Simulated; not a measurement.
# C₅H₁₁NO: single points with varied inputs, part 2 of 2

Gaussian basis; the settings change from run to run. Earlier steps stand in the parts before.

## 6. PBE/def2-TZVP

Set apart from the defaults: D3(BJ) dispersion, relativity set to scalar, high accuracy.

File in.yaml:

```yaml
crystal:
  periodic: [false, false, false]
  atoms:
    - {symbol: C, position_ang: [0.917964, 0.700118, 0.996812]}
    - {symbol: C, position_ang: [0.192145, -0.181199, -0.022098]}
    - {symbol: C, position_ang: [1.208177, -1.019886, -0.784250]}
    - {symbol: C, position_ang: [-0.797412, -1.102965, 0.694443]}
    - {symbol: C, position_ang: [-0.562380, 0.700114, -1.026397]}
    - {symbol: N, position_ang: [-1.501028, 1.525791, -0.497778]}
    - {symbol: O, position_ang: [-0.348348, 0.671711, -2.220112]}
    - {symbol: H, position_ang: [1.508534, 0.074259, 1.670898]}
    - {symbol: H, position_ang: [1.597604, 1.396895, 0.500850]}
    - {symbol: H, position_ang: [0.228195, 1.283253, 1.612150]}
    - {symbol: H, position_ang: [0.718505, -1.650716, -1.526824]}
    - {symbol: H, position_ang: [1.755893, -1.658644, -0.086628]}
    - {symbol: H, position_ang: [1.921591, -0.387487, -1.313919]}
    - {symbol: H, position_ang: [-1.353669, -1.713681, -0.020386]}
    - {symbol: H, position_ang: [-0.255949, -1.775964, 1.364383]}
    - {symbol: H, position_ang: [-1.520502, -0.549401, 1.298594]}
    - {symbol: H, position_ang: [-1.692682, 1.569699, 0.484584]}
    - {symbol: H, position_ang: [-2.016639, 2.118093, -1.124302]}
basis:
  gaussian: {orbitals: def2-TZVP}
hamiltonian: {xc: {name: PBE}, dispersion: d3bj, pseudopotentials: {relativity: scalar}}
accuracy: high
```

The run is started by

```
> dft run in.yaml --threads 2 --pin off --events-out ev --progress --plain --max-ram 32768MiB --backend cuda --devices 0, --max-vram 18GiB
```

The program printed:

```text
Functional definition: PBE
  name "PBE"
  cite "Perdew, Burke & Ernzerhof, Phys. Rev. Lett. 77, 3865 (1996) doi:10.1103/PhysRevLett.77.3865"
  parent pbe
  parameter kappa = 0.804
  parameter beta = 0.06672455060314922
  exchange = pbe_x(kappa = kappa, mu = beta*pi^2/3)
  correlation = pbe_c(beta = beta)
5361 factors; integrals over basis functions are off by at most 3.6e-8 eV
mean field evaluation 1: about -8874.5061 eV, gradient 1.1e2 eV
mean field evaluation 2: about -8821.4595 eV, gradient 1.8e2 eV
mean field evaluation 4: about -8897.1364 eV, gradient 2.7e1 eV
mean field evaluation 8: about -8898.4466 eV, gradient 2.3e-1 eV
mean field evaluation 16: about -8898.4486 eV, gradient 2.2e-4 eV
mean field -8898.44861486 eV, -327.0119550111 hartree, gradient 4.2e-8 eV, S^2 0.000000; 0 other end points of the search recorded, 0 dependent functions left out
reference -8898.44861929 eV, -327.0119551737 hartree; 28, 28 occupied and 255, 255 virtual orbitals, 5361 factors
Total energy: -8898.89392563 eV, -327.0283198800 hartree
Relativity: scalar
```

It took 9 s on 1 × H100 (card shared with other runs) with 2 threads of AMD EPYC 7R13, shared host; peak host memory 1.3 GiB.

## 7. HSE06/def2-TZVPD

Options: density fitting with def2-universal-jkfit, high accuracy, the search for lower states set to light.

in.yaml, as its differences from that of step 6:

```diff
@@ -22,4 +22,5 @@
 basis:
-  gaussian: {orbitals: def2-TZVP}
-hamiltonian: {xc: {name: PBE}, dispersion: d3bj, pseudopotentials: {relativity: scalar}}
+  gaussian: {orbitals: def2-TZVPD, fitting: {mean_field: def2-universal-jkfit}}
+hamiltonian: {xc: {name: HSE06}}
 accuracy: high
+scf: {lower_state_search: light}
```

Launched as before.

The program printed, shortened:

```text
Functional definition: HSE06
  name "HSE06"
  cite "Heyd, Scuseria & Ernzerhof, J. Chem. Phys. 118, 8207 (2003) doi:10.1063/1.1564060"
  cite "Krukau, Vydrov, Izmaylov & Scuseria, J. Chem. Phys. 125, 224106 (2006) doi:10.1063/1.2404663"
  cite "Heyd & Scuseria, J. Chem. Phys. 120, 7274 (2004) doi:10.1063/1.1668634"
  cite "Ernzerhof & Perdew, J. Chem. Phys. 109, 3313 (1998) doi:10.1063/1.476928"
  cite "Perdew, Burke & Ernzerhof, Phys. Rev. Lett. 77, 3865 (1996) doi:10.1103/PhysRevLett.77.3865"
  parent pbe
[...]
  # The whole range is PBE's own exchange, as in plane waves. The composition of these papers is wPBEh.
[...]
727 factors; integrals over basis functions are off by at most 8.8e-1 eV
727 factors; integrals over basis functions are off by at most 1.0e-8 eV
[...]
mean field -8894.89866328 eV, -326.8814966966 hartree, gradient 4.7e-8 eV, S^2 0.000000; 0 other end points of the search recorded, 0 dependent functions left out
reference -8894.89866937 eV, -326.8814969206 hartree; 28, 28 occupied and 333, 333 virtual orbitals, 727 factors
Total energy: -8894.89866937 eV, -326.8814969206 hartree
```

Run time: 4.5 s. Hardware: 1 × H100 (card shared with other runs) with 2 threads of AMD EPYC 7R13, shared host; peak host memory 0.86 GiB.

## 8. SVWN5/6-31++G**

Set apart from the defaults: multiplicity 3.

in.yaml, as its differences from that of step 7:

```diff
@@ -22,5 +22,4 @@
 basis:
-  gaussian: {orbitals: def2-TZVPD, fitting: {mean_field: def2-universal-jkfit}}
-hamiltonian: {xc: {name: HSE06}}
-accuracy: high
-scf: {lower_state_search: light}
+  gaussian: {orbitals: "6-31++G**"}
+magnetization: {spin_polarized: true, initial_magnetization: 2}
+hamiltonian: {xc: {name: SVWN5}}
```

The run is started by

```
> dft run in.yaml --threads 2 --pin off --events-out ev --progress --plain --max-ram 32768MiB --backend cpu
```

The program printed, shortened:

```text
Functional definition: SVWN5
  name "SVWN5"
  cite "Dirac, Proc. Camb. Phil. Soc. 26, 376 (1930) doi:10.1017/S0305004100016108"
  cite "Slater, Phys. Rev. 81, 385 (1951) doi:10.1103/PhysRev.81.385"
  cite "Vosko, Wilk & Nusair, Can. J. Phys. 58, 1200 (1980) doi:10.1139/p80-159"
[...]
2006 factors; their error is unknown
[...]
mean field -8820.90411655 eV, -324.1622472598 hartree, gradient 4.2e-6 eV, S^2 2.002531; 10 other end points of the search recorded, 0 dependent functions left out
reference -8820.90418712 eV, -324.1622498530 hartree; 29, 27 occupied and 170, 172 virtual orbitals, 2006 factors
Total energy: -8820.90418712 eV, -324.1622498530 hartree
```

Run time: 34 s. Hardware: 2 threads of AMD EPYC 7R13, shared host; peak memory 0.85 GiB.

⟨S²⟩ 2.003.

## 9. PBE/aug-pcseg-2

This run has charge -1, multiplicity 2, D3(BJ) with three-body dispersion, relativity set to scalar, high accuracy.

in.yaml, as its differences from that of step 8:

```diff
@@ -22,4 +22,7 @@
 basis:
-  gaussian: {orbitals: "6-31++G**"}
-magnetization: {spin_polarized: true, initial_magnetization: 2}
-hamiltonian: {xc: {name: SVWN5}}
+  gaussian: {orbitals: aug-pcseg-2}
+total_charge: -1
+magnetization: {spin_polarized: true, initial_magnetization: 1}
+hamiltonian: {xc: {name: PBE}, dispersion: d3bjatm, pseudopotentials: {relativity: scalar}}
+accuracy: high
+output: {forces: true}
```

The run is started by

```
> dft run in.yaml --threads 2 --pin off --events-out ev --progress --plain --max-ram 32768MiB --backend cuda --devices 0, --max-vram 18GiB
```

The program printed, shortened:

```text
Functional definition: PBE
  name "PBE"
  cite "Perdew, Burke & Ernzerhof, Phys. Rev. Lett. 77, 3865 (1996) doi:10.1103/PhysRevLett.77.3865"
  parent pbe
[...]
8370 factors; integrals over basis functions are off by at most 3.2e-9 eV
[...]
mean field -8898.68930575 eV, -327.0208002379 hartree, gradient 4.2e-8 eV, S^2 0.750059; 10 other end points of the search recorded, 0 dependent functions left out
[...]
reference -8898.68930894 eV, -327.0208003553 hartree; 29, 28 occupied and 546, 547 virtual orbitals, 8370 factors
Total energy: -8899.13224397 eV, -327.0370779173 hartree
Relativity: scalar
Atom 0 at     0.917964     0.700118     0.996812 Å, force     0.019833     0.001736     0.043744 eV/Å
Atom 1 at     0.192145    -0.181199    -0.022098 Å, force     0.027598    -0.034973     0.071698 eV/Å
[...]
Atom 8 at     1.597604     1.396895     0.500850 Å, force     0.154405     0.167344    -0.115960 eV/Å
Atom 9 at     0.228195     1.283253     1.612150 Å, force    -0.137088     0.113173     0.126185 eV/Å
Atom 10 at     0.718505    -1.650716    -1.526824 Å, force    -0.109667    -0.146410    -0.166367 eV/Å
Atom 11 at     1.755893    -1.658644    -0.086628 Å, force     0.102312    -0.119068     0.131917 eV/Å
Atom 12 at     1.921591    -0.387487    -1.313919 Å, force     0.163966     0.142000    -0.116865 eV/Å
Atom 13 at    -1.353669    -1.713681    -0.020386 Å, force    -0.134508    -0.138983    -0.168062 eV/Å
Atom 14 at    -0.255949    -1.775964     1.364383 Å, force     0.102314    -0.143687     0.159297 eV/Å
Atom 15 at    -1.520502    -0.549401     1.298594 Å, force    -0.140806     0.109853     0.125271 eV/Å
Atom 16 at    -1.692682     1.569699     0.484584 Å, force    -0.190803     0.103194     0.550784 eV/Å
Atom 17 at    -2.016639     2.118093    -1.124302 Å, force    -0.264695     0.284678    -0.193788 eV/Å
Dipole moment:     0.842675    -0.639095    -1.245667 e Å
```

Wall time 52 s (1 × H100 (card shared with other runs) with 2 threads of AMD EPYC 7R13, shared host); peak host memory 2.2 GiB.

Largest force 1.578 eV/Å, ⟨S²⟩ 0.750.

## 10. BLYP/6-31G

This run has multiplicity 3, D3(BJ) dispersion.

in.yaml, as its differences from that of step 9:

```diff
@@ -22,7 +22,4 @@
 basis:
-  gaussian: {orbitals: aug-pcseg-2}
-total_charge: -1
-magnetization: {spin_polarized: true, initial_magnetization: 1}
-hamiltonian: {xc: {name: PBE}, dispersion: d3bjatm, pseudopotentials: {relativity: scalar}}
-accuracy: high
-output: {forces: true}
+  gaussian: {orbitals: 6-31G}
+magnetization: {spin_polarized: true, initial_magnetization: 2}
+hamiltonian: {xc: {name: BLYP}, dispersion: d3bj}
```

The run is started by

```
> dft run in.yaml --threads 2 --pin off --events-out ev --progress --plain --max-ram 32768MiB --backend cpu
```

The program printed:

```text
Functional definition: BLYP
  name "BLYP"
  cite "Becke, Phys. Rev. A 38, 3098 (1988) doi:10.1103/PhysRevA.38.3098"
  cite "Lee, Yang & Parr, Phys. Rev. B 37, 785 (1988) doi:10.1103/PhysRevB.37.785"
  parameter beta = 0.0042
  parameter a = 0.04918
  parameter b = 0.132
  parameter c = 0.2533
  parameter d = 0.349
  exchange = b88_x(beta = beta)
  correlation = lyp_c(a = a, b = b, c = c, d = d)
1194 factors; integrals over basis functions are off by at most 1.8e-4 eV
mean field evaluation 1: about -8873.7286 eV, gradient 6.0e1 eV
mean field evaluation 2: about -8843.7999 eV, gradient 9.1e1 eV
mean field evaluation 4: about -8890.1548 eV, gradient 6.8e0 eV
mean field evaluation 8: about -8889.5956 eV, gradient 1.2e1 eV
mean field evaluation 16: about -8890.4023 eV, gradient 1.9e-1 eV
mean field evaluation 32: about -8890.4025 eV, gradient 2.5e-6 eV
mean field -8890.40246700 eV, -326.7162645311 hartree, gradient 2.5e-6 eV, S^2 2.002690; 5 other end points of the search recorded, 0 dependent functions left out
reference -8890.40277148 eV, -326.7162757204 hartree; 29, 27 occupied and 56, 58 virtual orbitals, 1194 factors
Total energy: -8891.30822331 eV, -326.7495504616 hartree
```

Run time: 7.5 s. Hardware: 2 threads of AMD EPYC 7R13, shared host.

⟨S²⟩ 2.003.

## 11. The runs in one table

| level | charge | multiplicity | geometry | functions | energy (eV) | time |
| --- | --- | --- | --- | --- | --- | --- |
| r2SCAN50/def2-TZVP | -1 | 2 | shaken | 283 | -8882.654 | 7 s |
| PBEsol/aug-cc-pVDZ | 0 | 1 | shaken | 260 | -8847.583 | 9 s |
| wPBEh/ANO-RCC-VTZP | 0 | 1 | relaxed | 364 | -8900.909 | 7.5 s |
| RPBE/def2-mTZVPP | 0 | 1 | relaxed | 198 | -8907.391 | 4.2 s |
| PBE/def2-TZVP | 0 | 1 | relaxed | 283 | -8898.894 | 9 s |
| HSE06/def2-TZVPD | 0 | 1 | relaxed | 361 | -8894.899 | 4.5 s |
| SVWN5/6-31++G** | 0 | 3 | relaxed | 199 | -8820.904 | 34 s |
| PBE/aug-pcseg-2 | -1 | 2 | relaxed | 575 | -8899.132 | 52 s |
| BLYP/6-31G | 0 | 3 | relaxed | 85 | -8891.308 | 7.5 s |

## 12. Results

What follows sums up all 2 parts.

| quantity | value |
| --- | --- |
| runs | 9 |
| quickest | RPBE/def2-mTZVPP, 4.2 s |
| slowest | PBE/aug-pcseg-2, 52 s |
| spread of total energies, same state and geometry | 12.5 eV |

Run time spans a factor of 12, from RPBE/def2-mTZVPP to PBE/aug-pcseg-2. The jobs differ in tasks and options as well as level. At the PBE0-D4/def2-TZVP geometry and in the same state, runs without warnings or point charges leave forces up to 1.61 eV/Å (RPBE/def2-mTZVPP), against 25.4 eV/Å where the atoms were moved.
